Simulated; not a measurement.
**LaP (Fm-3m): an equation of state far from equilibrium**

How does LaP (Fm-3m) respond to strong compression and slight expansion?

Computed with an electronic-structure code (DFT r²SCAN, scalar-relativistic, plane waves, PAW, unless a step's input says otherwise).

### 1 The system as given

The structure is cubic, space group Fm-3m (No. 225). The conventional cell has a = 6.072 Å, b = 6.072 Å, c = 6.072 Å, α = 90.00°, β = 90.00°, γ = 90.00°. La (site symmetry m-3m) has 6 P at 3.04 Å as nearest neighbours. P (site symmetry m-3m) is surrounded by 6 La at 3.04 Å.

Structure file:

```cif
data_structure
_symmetry_space_group_name_H-M 'P 1'
_symmetry_Int_Tables_number 1
_cell_length_a 4.2934
_cell_length_b 4.2934
_cell_length_c 4.2934
_cell_angle_alpha 60.000
_cell_angle_beta 60.000
_cell_angle_gamma 60.000
_cell_volume 55.96
loop_
_atom_site_label
_atom_site_type_symbol
_atom_site_fract_x
_atom_site_fract_y
_atom_site_fract_z
_atom_site_occupancy
La1 La 0.00000 0.00000 0.00000 1
P1 P 0.50000 0.50000 0.50000 1
```

An earlier run at r²SCAN left this cell at 27.981 Å³/atom and 0.00 GPa (10×10×10 mesh).

### 2 Volume × 0.96

File input.yaml:

```yaml
crystal:
  lattice:
    - [0.0, 2.9948861632, 2.9948861632]
    - [2.9948861632, 0.0, 2.9948861632]
    - [2.9948861632, 2.9948861632, 0.0]
  atoms:
    - { symbol: La, position: [0.0, 0.0, 0.0] }
    - { symbol: P, position: [0.5, 0.5, 0.5] }
basis:
  ecutwfc: 500
  ecutrho_ratio: 4
kpoints:
  mp_grid: { grid: [10, 10, 10] }
hamiltonian:
  xc: r2scan
scf:
  occupations: { method: gaussian, width: 0.05 }
output:
  forces: true
  stress: true
  eigenvalues: true
```

Launch:

```
$ dft run input.yaml --threads 1 --pin off --max-ram 2560MiB --backend cpu --events-out ev --progress --plain --runs-dir out
```

What it wrote, shortened:

```text
Warning: RAYON_NUM_THREADS=1 ignored (pool sized by the plan → 1); use --threads N
[...]
Pseudopotentials: kind: paw
Pseudopotential: La, paw, valence charge 11, recommended cutoff 500 eV (meta_gga), La.paw
Pseudopotential: P, paw, valence charge 5, recommended cutoff 500 eV (meta_gga), P.paw
Functional definition: r2SCAN
[...]
Crystal: 2 atoms, lattice volume = 53.724 Å³
Basis set: ecut = 500 eV, 1363 PW (Γ), exchange–correlation on 128×128×128 points (64 copies of the dense FFT grid, shifted against one another)
Bands: 12, of which v1, the nominal top of the filled ones, is band 8 counted from 1 (7 counted from 0)
Symmetry: 48 space group operations
Space group: Fm-3m (ITA 225), of the structure as read, at distance tolerance 3.8e-5 Å
k-points: 47 of 1000
[...]
SCF iter   1: F=—  HF=-7027.428836 eV  |F-HF|=—  |Δ(HF+E_count)|=         —  Δρ=7.89e-3  dr2=6.09e-2  dr2_τ=8.61e-3  ethr=1.77e-3  ⟨swp⟩=5.4  Hψ=3195  notcnv=0
[...]
SCF iter   7: F=-7027.465021 eV  HF=-7027.465021 eV  |F-HF|=2.95e-9  |Δ(HF+E_count)|=   1.46e-8  Δρ=3.85e-6  dr2=1.33e-8  dr2_τ=1.29e-10  ethr=6.25e-10  ⟨swp⟩=7.5  Hψ=3335  notcnv=0
[...]
SCF converged after 7 iterations
Free energy (F): -7027.465021 eV
[...]
E sigma→0 (E₀):  -7027.464936 eV
Entropy (-TS):   -0.000169 eV (-0.084 meV/atom)
Fermi energy:    9.232127 eV
[...]
--- Forces (eV/Å), atoms counted from 1 ---
  atom   1  La    -0.00000000     0.00000000    -0.00000000
  atom   2  P      0.00000000    -0.00000000     0.00000000
[...]
--- Stress (GPa, compression-positive) ---
        3.351269      -0.000000      -0.000000
        0.000000       3.351269      -0.000000
        0.000000      -0.000000       3.351269
  P = ⅓ Tr σ = 3.3513 GPa (33.513 kbar)
--- Band table (eV; the first three rows and the last of 47) ---
  k-point 0: bands = ["-23.5955", "-6.6873", "-6.6873", "-6.6873", "-0.4643", "9.2289", "9.2289", "9.2289", "11.1916", "11.1916", "11.1916", "12.0243"]
[...]
```

It took 6.9 s on 1 thread of Arm Neoverse V1, shared host; peak memory 0.48 GiB.

In short: volume 26.862 Å³/atom, pressure 3.35 GPa, no gap.

### 3 Volume × 1.04

Edit input.yaml of step 2 so:

```diff
@@ -2,5 +2,5 @@
   lattice:
-    - [0.0, 2.9948861632, 2.9948861632]
-    - [2.9948861632, 0.0, 2.9948861632]
-    - [2.9948861632, 2.9948861632, 0.0]
+    - [0.0, 3.0758679588, 3.0758679588]
+    - [3.0758679588, 0.0, 3.0758679588]
+    - [3.0758679588, 3.0758679588, 0.0]
   atoms:
```

Launch:

```
$ dft run input.yaml --threads 1 --pin off --max-ram 2560MiB --backend cpu --events-out ev --progress --plain --runs-dir out
```

What it wrote, shortened:

```text
Warning: RAYON_NUM_THREADS=1 ignored (pool sized by the plan → 1); use --threads N
[...]
Pseudopotentials: kind: paw
Pseudopotential: La, paw, valence charge 11, recommended cutoff 500 eV (meta_gga), La.paw
Pseudopotential: P, paw, valence charge 5, recommended cutoff 500 eV (meta_gga), P.paw
Functional definition: r2SCAN
[...]
Crystal: 2 atoms, lattice volume = 58.201 Å³
Basis set: ecut = 500 eV, 1459 PW (Γ), exchange–correlation on 128×128×128 points (64 copies of the dense FFT grid, shifted against one another)
Bands: 12, of which v1, the nominal top of the filled ones, is band 8 counted from 1 (7 counted from 0)
Symmetry: 48 space group operations
Space group: Fm-3m (ITA 225), of the structure as read, at distance tolerance 3.9e-5 Å
k-points: 47 of 1000
[...]
SCF iter   1: F=—  HF=-7027.446408 eV  |F-HF|=—  |Δ(HF+E_count)|=         —  Δρ=7.70e-3  dr2=6.60e-2  dr2_τ=6.64e-3  ethr=1.77e-3  ⟨swp⟩=5.1  Hψ=3164  notcnv=0
[...]
SCF iter   6: F=-7027.467740 eV  HF=-7027.467740 eV  |F-HF|=8.74e-9  |Δ(HF+E_count)|=   3.16e-7  Δρ=4.35e-6  dr2=1.65e-8  dr2_τ=1.86e-9  ethr=6.25e-10  ⟨swp⟩=7.3  Hψ=3423  notcnv=0
[...]
SCF converged after 6 iterations
Free energy (F): -7027.467740 eV
[...]
E sigma→0 (E₀):  -7027.467738 eV
Entropy (-TS):   -0.000003 eV (-0.002 meV/atom)
Fermi energy:    8.398329 eV
[...]
--- Forces (eV/Å), atoms counted from 1 ---
  atom   1  La    -0.00000000     0.00000000     0.00000000
  atom   2  P      0.00000000    -0.00000000     0.00000000
[...]
--- Stress (GPa, compression-positive) ---
       -2.760774      -0.000000       0.000000
       -0.000000      -2.760774      -0.000000
        0.000000       0.000000      -2.760774
  P = ⅓ Tr σ = -2.7608 GPa (-27.608 kbar)
--- Band table (eV; the first three rows and the last of 47) ---
  k-point 0: bands = ["-24.8347", "-7.9260", "-7.9260", "-7.9260", "-1.2121", "8.2998", "8.2998", "8.2998", "10.2797", "10.2797", "10.2797", "11.0203"]
[...]
```

Wall time 7.1 s (1 thread of Arm Neoverse V1, shared host); peak memory 0.48 GiB.

In short: volume 29.101 Å³/atom, pressure -2.76 GPa, mesh gap 0.20 eV.

### 4 Volume × 0.92

Edit input.yaml of step 3 so:

```diff
@@ -2,5 +2,5 @@
   lattice:
-    - [0.0, 3.0758679588, 3.0758679588]
-    - [3.0758679588, 0.0, 3.0758679588]
-    - [3.0758679588, 3.0758679588, 0.0]
+    - [0.0, 2.9526990485, 2.9526990485]
+    - [2.9526990485, 0.0, 2.9526990485]
+    - [2.9526990485, 2.9526990485, 0.0]
   atoms:
```

Launch:

```
$ dft run input.yaml --threads 1 --pin off --max-ram 2560MiB --backend cpu --events-out ev --progress --plain --runs-dir out
```

What it wrote, shortened:

```text
Warning: RAYON_NUM_THREADS=1 ignored (pool sized by the plan → 1); use --threads N
[...]
Pseudopotentials: kind: paw
Pseudopotential: La, paw, valence charge 11, recommended cutoff 500 eV (meta_gga), La.paw
Pseudopotential: P, paw, valence charge 5, recommended cutoff 500 eV (meta_gga), P.paw
Functional definition: r2SCAN
[...]
Crystal: 2 atoms, lattice volume = 51.486 Å³
Basis set: ecut = 500 eV, 1291 PW (Γ), exchange–correlation on 128×128×128 points (64 copies of the dense FFT grid, shifted against one another)
Bands: 12, of which v1, the nominal top of the filled ones, is band 8 counted from 1 (7 counted from 0)
Symmetry: 48 space group operations
Space group: Fm-3m (ITA 225), of the structure as read, at distance tolerance 3.7e-5 Å
k-points: 47 of 1000
[...]
SCF iter   1: F=—  HF=-7027.344587 eV  |F-HF|=—  |Δ(HF+E_count)|=         —  Δρ=7.94e-3  dr2=5.65e-2  dr2_τ=1.00e-2  ethr=1.77e-3  ⟨swp⟩=5.6  Hψ=3198  notcnv=0
[...]
SCF iter   6: F=-7027.390629 eV  HF=-7027.390629 eV  |F-HF|=5.35e-9  |Δ(HF+E_count)|=   1.21e-6  Δρ=7.77e-6  dr2=2.85e-8  dr2_τ=1.77e-9  ethr=6.25e-10  ⟨swp⟩=6.3  Hψ=3749  notcnv=0
[...]
SCF converged after 6 iterations
Free energy (F): -7027.390629 eV
[...]
E sigma→0 (E₀):  -7027.390588 eV
Entropy (-TS):   -0.000080 eV (-0.040 meV/atom)
Fermi energy:    9.695090 eV
[...]
--- Forces (eV/Å), atoms counted from 1 ---
  atom   1  La    -0.00000000     0.00000000     0.00000000
  atom   2  P      0.00000000    -0.00000000    -0.00000000
[...]
--- Stress (GPa, compression-positive) ---
        7.435327       0.000000      -0.000000
        0.000000       7.435327      -0.000000
        0.000000      -0.000000       7.435327
  P = ⅓ Tr σ = 7.4353 GPa (74.353 kbar)
--- Band table (eV; the first three rows and the last of 47) ---
  k-point 0: bands = ["-22.9146", "-6.0026", "-6.0026", "-6.0026", "-0.0372", "9.7503", "9.7503", "9.7503", "11.6954", "11.6954", "11.6954", "12.5796"]
[...]
```

Wall time 7.1 s (1 thread of Arm Neoverse V1, shared host); peak memory 0.48 GiB.

In short: volume 25.743 Å³/atom, pressure 7.44 GPa, a metal on this mesh.

### 5 Volume × 0.88

Edit input.yaml of step 4 so:

```diff
@@ -2,5 +2,5 @@
   lattice:
-    - [0.0, 2.9526990485, 2.9526990485]
-    - [2.9526990485, 0.0, 2.9526990485]
-    - [2.9526990485, 2.9526990485, 0.0]
+    - [0.0, 2.9092706952, 2.9092706952]
+    - [2.9092706952, 0.0, 2.9092706952]
+    - [2.9092706952, 2.9092706952, 0.0]
   atoms:
```

Launch:

```
$ dft run input.yaml --threads 1 --pin off --max-ram 2560MiB --backend cpu --events-out ev --progress --plain --runs-dir out
```

What it wrote, shortened:

```text
Warning: RAYON_NUM_THREADS=1 ignored (pool sized by the plan → 1); use --threads N
[...]
Pseudopotentials: kind: paw
Pseudopotential: La, paw, valence charge 11, recommended cutoff 500 eV (meta_gga), La.paw
Pseudopotential: P, paw, valence charge 5, recommended cutoff 500 eV (meta_gga), P.paw
Functional definition: r2SCAN
[...]
Crystal: 2 atoms, lattice volume = 49.247 Å³
Basis set: ecut = 500 eV, 1243 PW (Γ), exchange–correlation on 128×128×128 points (64 copies of the dense FFT grid, shifted against one another)
Bands: 12, of which v1, the nominal top of the filled ones, is band 8 counted from 1 (7 counted from 0)
Symmetry: 48 space group operations
Space group: Fm-3m (ITA 225), of the structure as read, at distance tolerance 3.7e-5 Å
k-points: 47 of 1000
[...]
SCF iter   1: F=—  HF=-7027.195850 eV  |F-HF|=—  |Δ(HF+E_count)|=         —  Δρ=7.91e-3  dr2=5.04e-2  dr2_τ=1.18e-2  ethr=1.77e-3  ⟨swp⟩=5.7  Hψ=3241  notcnv=0
[...]
SCF iter   7: F=-7027.253263 eV  HF=-7027.253263 eV  |F-HF|=3.67e-9  |Δ(HF+E_count)|=   2.14e-8  Δρ=2.54e-6  dr2=6.52e-9  dr2_τ=1.01e-10  ethr=2.43e-10  ⟨swp⟩=3.0  Hψ=2217  notcnv=0
[...]
SCF converged after 7 iterations
Free energy (F): -7027.253263 eV
[...]
E sigma→0 (E₀):  -7027.253040 eV
Entropy (-TS):   -0.000446 eV (-0.223 meV/atom)
Fermi energy:    10.218005 eV
[...]
--- Forces (eV/Å), atoms counted from 1 ---
  atom   1  La    -0.00000000     0.00000000    -0.00000000
  atom   2  P      0.00000000    -0.00000000    -0.00000000
[...]
--- Stress (GPa, compression-positive) ---
       12.359433       0.000000       0.000000
       -0.000000      12.359433       0.000000
        0.000000       0.000000      12.359433
  P = ⅓ Tr σ = 12.3594 GPa (123.594 kbar)
--- Band table (eV; the first three rows and the last of 47) ---
  k-point 0: bands = ["-22.1883", "-5.2682", "-5.2682", "-5.2682", "0.4321", "10.3148", "10.3148", "10.3148", "12.2362", "12.2362", "12.2362", "13.1760"]
[...]
```

It took 7.6 s on 1 thread of Arm Neoverse V1, shared host; peak memory 0.48 GiB.

Read off: volume 24.624 Å³/atom, pressure 12.36 GPa, no gap.

### 6 Volume × 0.84

Edit input.yaml of step 5 so:

```diff
@@ -2,5 +2,5 @@
   lattice:
-    - [0.0, 2.9092706952, 2.9092706952]
-    - [2.9092706952, 0.0, 2.9092706952]
-    - [2.9092706952, 2.9092706952, 0.0]
+    - [0.0, 2.8645055652, 2.8645055652]
+    - [2.8645055652, 0.0, 2.8645055652]
+    - [2.8645055652, 2.8645055652, 0.0]
   atoms:
```

Launch:

```
$ dft run input.yaml --threads 1 --pin off --max-ram 2560MiB --backend cpu --events-out ev --progress --plain --runs-dir out
```

What it wrote, shortened:

```text
Warning: RAYON_NUM_THREADS=1 ignored (pool sized by the plan → 1); use --threads N
[...]
Pseudopotentials: kind: paw
Pseudopotential: La, paw, valence charge 11, recommended cutoff 500 eV (meta_gga), La.paw
Pseudopotential: P, paw, valence charge 5, recommended cutoff 500 eV (meta_gga), P.paw
Functional definition: r2SCAN
[...]
Crystal: 2 atoms, lattice volume = 47.009 Å³
Basis set: ecut = 500 eV, 1243 PW (Γ), exchange–correlation on 120×120×120 points (64 copies of the dense FFT grid, shifted against one another)
Bands: 12, of which v1, the nominal top of the filled ones, is band 8 counted from 1 (7 counted from 0)
Symmetry: 48 space group operations
Space group: Fm-3m (ITA 225), of the structure as read, at distance tolerance 3.6e-5 Å
k-points: 47 of 1000
[...]
SCF iter   1: F=—  HF=-7026.969936 eV  |F-HF|=—  |Δ(HF+E_count)|=         —  Δρ=7.88e-3  dr2=4.43e-2  dr2_τ=1.42e-2  ethr=1.77e-3  ⟨swp⟩=5.7  Hψ=3240  notcnv=0
[...]
SCF iter   7: F=-7027.040354 eV  HF=-7027.040354 eV  |F-HF|=4.35e-10  |Δ(HF+E_count)|=   1.54e-8  Δρ=2.03e-6  dr2=1.61e-9  dr2_τ=6.19e-11  ethr=6.25e-10  ⟨swp⟩=7.1  Hψ=3217  notcnv=0
[...]
SCF converged after 7 iterations
Free energy (F): -7027.040354 eV
[...]
E sigma→0 (E₀):  -7027.040225 eV
Entropy (-TS):   -0.000258 eV (-0.129 meV/atom)
Fermi energy:    10.861105 eV
[...]
--- Forces (eV/Å), atoms counted from 1 ---
  atom   1  La    -0.00000000     0.00000000     0.00000000
  atom   2  P      0.00000000    -0.00000000    -0.00000000
[...]
--- Stress (GPa, compression-positive) ---
       18.359381       0.000000       0.000000
        0.000000      18.359381      -0.000000
        0.000000      -0.000000      18.359381
  P = ⅓ Tr σ = 18.3594 GPa (183.594 kbar)
--- Band table (eV; the first three rows and the last of 47) ---
  k-point 0: bands = ["-21.4126", "-4.4784", "-4.4784", "-4.4784", "0.9543", "10.9308", "10.9308", "10.9308", "12.8189", "12.8189", "12.8189", "13.8190"]
[...]
```

It took 6.1 s on 1 thread of Arm Neoverse V1, shared host; peak memory 0.45 GiB.

This gives: volume 23.504 Å³/atom, pressure 18.36 GPa, a metal on this mesh.

### 7 Volume × 0.8

Edit input.yaml of step 6 so:

```diff
@@ -2,5 +2,5 @@
   lattice:
-    - [0.0, 2.8645055652, 2.8645055652]
-    - [2.8645055652, 0.0, 2.8645055652]
-    - [2.8645055652, 2.8645055652, 0.0]
+    - [0.0, 2.8182957819, 2.8182957819]
+    - [2.8182957819, 0.0, 2.8182957819]
+    - [2.8182957819, 2.8182957819, 0.0]
   atoms:
```

Launch:

```
$ dft run input.yaml --threads 1 --pin off --max-ram 2560MiB --backend cpu --events-out ev --progress --plain --runs-dir out
```

What it wrote, shortened:

```text
Warning: RAYON_NUM_THREADS=1 ignored (pool sized by the plan → 1); use --threads N
[...]
Pseudopotentials: kind: paw
Pseudopotential: La, paw, valence charge 11, recommended cutoff 500 eV (meta_gga), La.paw
Pseudopotential: P, paw, valence charge 5, recommended cutoff 500 eV (meta_gga), P.paw
Functional definition: r2SCAN
[...]
Crystal: 2 atoms, lattice volume = 44.770 Å³
Basis set: ecut = 500 eV, 1139 PW (Γ), exchange–correlation on 120×120×120 points (64 copies of the dense FFT grid, shifted against one another)
Bands: 12, of which v1, the nominal top of the filled ones, is band 8 counted from 1 (7 counted from 0)
Symmetry: 48 space group operations
Space group: Fm-3m (ITA 225), of the structure as read, at distance tolerance 3.6e-5 Å
k-points: 47 of 1000
[...]
SCF iter   1: F=—  HF=-7026.648789 eV  |F-HF|=—  |Δ(HF+E_count)|=         —  Δρ=7.86e-3  dr2=3.83e-2  dr2_τ=1.73e-2  ethr=1.77e-3  ⟨swp⟩=5.8  Hψ=3240  notcnv=0
[...]
SCF iter   7: F=-7026.733777 eV  HF=-7026.733777 eV  |F-HF|=8.17e-9  |Δ(HF+E_count)|=   2.09e-8  Δρ=7.38e-6  dr2=4.37e-8  dr2_τ=2.36e-10  ethr=6.25e-10  ⟨swp⟩=6.7  Hψ=3067  notcnv=0
[...]
SCF converged after 7 iterations
Free energy (F): -7026.733777 eV
[...]
E sigma→0 (E₀):  -7026.733575 eV
Entropy (-TS):   -0.000405 eV (-0.203 meV/atom)
Fermi energy:    11.594301 eV
[...]
--- Forces (eV/Å), atoms counted from 1 ---
  atom   1  La    -0.00000000     0.00000000    -0.00000000
  atom   2  P      0.00000000     0.00000000     0.00000000
[...]
--- Stress (GPa, compression-positive) ---
       25.753579       0.000000       0.000000
        0.000000      25.753579      -0.000000
       -0.000000      -0.000000      25.753579
  P = ⅓ Tr σ = 25.7536 GPa (257.536 kbar)
--- Band table (eV; the first three rows and the last of 47) ---
  k-point 0: bands = ["-20.5830", "-3.6263", "-3.6263", "-3.6263", "1.5419", "11.6073", "11.6073", "11.6073", "13.4492", "13.4492", "13.4492", "14.5155"]
[...]
```

Run time: 5.5 s. Hardware: 1 thread of Arm Neoverse V1, shared host; peak memory 0.45 GiB.

This gives: volume 22.385 Å³/atom, pressure 25.75 GPa, no gap.

### 8 The curve

| volume (Å³/atom) | energy above the lowest (meV/atom) | pressure (GPa) | gap on the mesh (eV) | space group |
| --- | --- | --- | --- | --- |
| 22.385 | 377.0 | 25.8 | 0.00 | Fm-3m |
| 23.504 | 223.7 | 18.4 | 0.00 | Fm-3m |
| 24.624 | 117.3 | 12.4 | 0.00 | Fm-3m |
| 25.743 | 48.5 | 7.4 | 0.00 | Fm-3m |
| 26.862 | 11.4 | 3.4 | 0.00 | Fm-3m |
| 27.981 | 0.0 | 0.0 | 0.11 | Fm-3m |
| 29.101 | 10.0 | -2.8 | 0.20 | Fm-3m |

### 9 Outcome

| quantity | value |
| --- | --- |
| range of pressure | -2.8 to 25.8 GPa |
| V0 (fit) | 27.98 Å³/atom |
| B0 (fit) | 76 GPa |
| B0′ (fit) | 3.73 |

In words: A third-order Birch-Murnaghan fit follows the points with an rms miss of 0.08 meV/atom. Symmetry fixes shape and sites, so only the volume changes. The gap is zero at the smaller volumes; semilocal functionals close small gaps early. Other structures may be lower in enthalpy at these pressures.
